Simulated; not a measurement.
**RbBi (P4/mmm): test of the smearing width**

How much does the smearing width move the energy of RbBi (P4/mmm)? Wanted for RbBi (P4/mmm): a test of the smearing width.

All numbers are computed with an electronic-structure code, driven from Python. Level of theory: DFT PBEsol+D3(BJ) with three-body term, plane waves, PAW.

## Step 1: The system

The structure is tetragonal, space group P4/mmm (No. 123). Conventional cell: a = 4.685 Å, b = 4.685 Å, c = 3.859 Å, α = 90.00°, β = 90.00°, γ = 90.00°. Rb (site symmetry 4/mmm) has 8 Bi at 3.83 Å and 2 Rb at 3.86 Å as nearest neighbours. Around Bi (site symmetry 4/mmm) lie 8 Rb at 3.83 Å and 2 Bi at 3.86 Å.

rbbi.xyz, read by the script:

```xyz
2
Lattice="4.685266 0.0 0.0 0.0 4.685266 0.0 0.0 0.0 3.858881" Properties=species:S:1:pos:R:3 pbc="T T T"
Rb    2.34263300    2.34263300    1.92944050
Bi    0.00000000    0.00000000    0.00000000
```

## Step 2: The code

Contents of smear_rbbi.py:

```python
"""Smearing width test for RbBi."""

import dft as az
import matplotlib.pyplot as plt

structure = az.Crystal.from_extxyz("rbbi.xyz")

job = (
    structure.calculation()
    .basis(530)
    .accuracy("low")
    .scf(max_iterations=80, extra_bands=6, lower_state_search="off")
    .kpoints(6, 6, 8, center="gamma")  # the mesh must be finer for metals
    .functional(az.Functional.PBESOL, dispersion="d3bjatm")
)

rows = []
for value in [0.3, 0.2, 0.1, 0.05]:
    rep = job.occupations("gaussian", width=value).run(threads=1, pin="off").report
    rows.append((value, rep["free_energy_ev"] / len(rep["lattice"]["sites"]), rep["n_iterations"], rep["n_kpoints"]))

print("  width (eV)   F/atom (eV)    iterations      k-points")
for row in rows:
    print(f"{str(row[0]):>12s}  {row[1]:12.5f}  {row[2]:12d}  {row[3]:12d}")

# the last row is the reference
for row in rows[:-1]:
    shift = 1000 * (row[1] - rows[-1][1])
    print(f"{row[0]}: {shift:+.2f} meV/atom" + ("  (within 1 meV)" if abs(shift) < 1 else ""))
plt.figure(figsize=(4.5, 3))
plt.plot([str(row[0]) for row in rows], [1000 * (row[1] - rows[-1][1]) for row in rows], "o-")
plt.xlabel("width (eV)")
plt.ylabel("F - F(last) (meV/atom)")
plt.tight_layout()
plt.savefig("smear.png", dpi=100)
```

## Step 3: The input behind the calls

The engine receives this input (first run):

```yaml
crystal:
  lattice:
    - [4.685266, 0.0, 0.0]
    - [0.0, 4.685266, 0.0]
    - [0.0, 0.0, 3.858881]
  atoms:
    - { symbol: Rb, position: [0.5, 0.5, 0.5] }
    - { symbol: Bi, position: [0.0, 0.0, 0.0] }
accuracy: low
basis:
  ecutwfc: 530.0
kpoints:
  mp_grid:
    grid: [6, 6, 8]
    shift: [0.0, 0.0, 0.0]
hamiltonian:
  xc: pbesol
  dispersion: d3bjatm
scf:
  max_iter: 80
  n_extra_bands: 6
  lower_state_search: "off"
  occupations:
    method: gaussian
    width: 0.3
```

## Step 4: Running it

Run with:

```
> python smear_rbbi.py
```

Output:

```text
  width (eV)   F/atom (eV)    iterations      k-points
         0.3   -7729.86765             7            50
         0.2   -7729.85477             7            50
         0.1   -7729.84734             7            50
        0.05   -7729.84557             6            50
0.3: -22.09 meV/atom
0.2: -9.20 meV/atom
0.1: -1.77 meV/atom
```

Run time: 21 s. Hardware: 1 thread of Arm Neoverse V1, shared host; peak memory 0.48 GiB.

## Step 5: Inputs of later runs

The engine's inputs for the other runs:

Run 2, against run 1:

```diff
@@ -25 +25 @@
-    width: 0.3
+    width: 0.2
```

Run 3, against run 1:

```diff
@@ -25 +25 @@
-    width: 0.3
+    width: 0.1
```

Run 4, against run 1:

```diff
@@ -25 +25 @@
-    width: 0.3
+    width: 0.05
```

## Step 6: The engine's runs

From the records of these 4 runs:

| run | width (eV) | energy from run 4 (meV/atom) | the same at zero width (meV/atom) | SCF cycles | CPU time (s) |
| --- | --- | --- | --- | --- | --- |
| 1 | 0.3 | -22.09 | 0.48 | 7 | 4.9 |
| 2 | 0.2 | -9.20 | 0.41 | 7 | 4.7 |
| 3 | 0.1 | -1.77 | 0.03 | 7 | 4.6 |
| 4 | 0.05 | 0.00 | 0.00 | 6 | 4.6 |

Energies are free energies F = E - TS of the smeared occupations. 

## Step 7: Summary of results

| quantity | value |
| --- | --- |
| runs compared | 4 |
| last run but one, from the last | -1.77 meV/atom |
| within 5 meV/atom of the last run from | 0.1 |

In words: Going from 0.05 to 0.3 eV changes F by -22.1 meV an atom. With this scheme F falls roughly as the square of the width; the report's estimate for zero width (energy_sigma0_ev) moves by only +0.5 meV. What to keep in mind:
- The mesh is modest for a metal, so energies can be off by several to tens of meV an atom and pressures by half a GPa or more; differences at equal mesh fare better.
- The free energy holds a sizeable smearing term, which stands for no physical temperature.
- The narrowest width needs the finest mesh, so the last row is no converged reference.
- Spin-orbit coupling, which matters for elements this heavy, is left out.
- The structure comes from a database of computed cells and needn't be a stable or known phase.
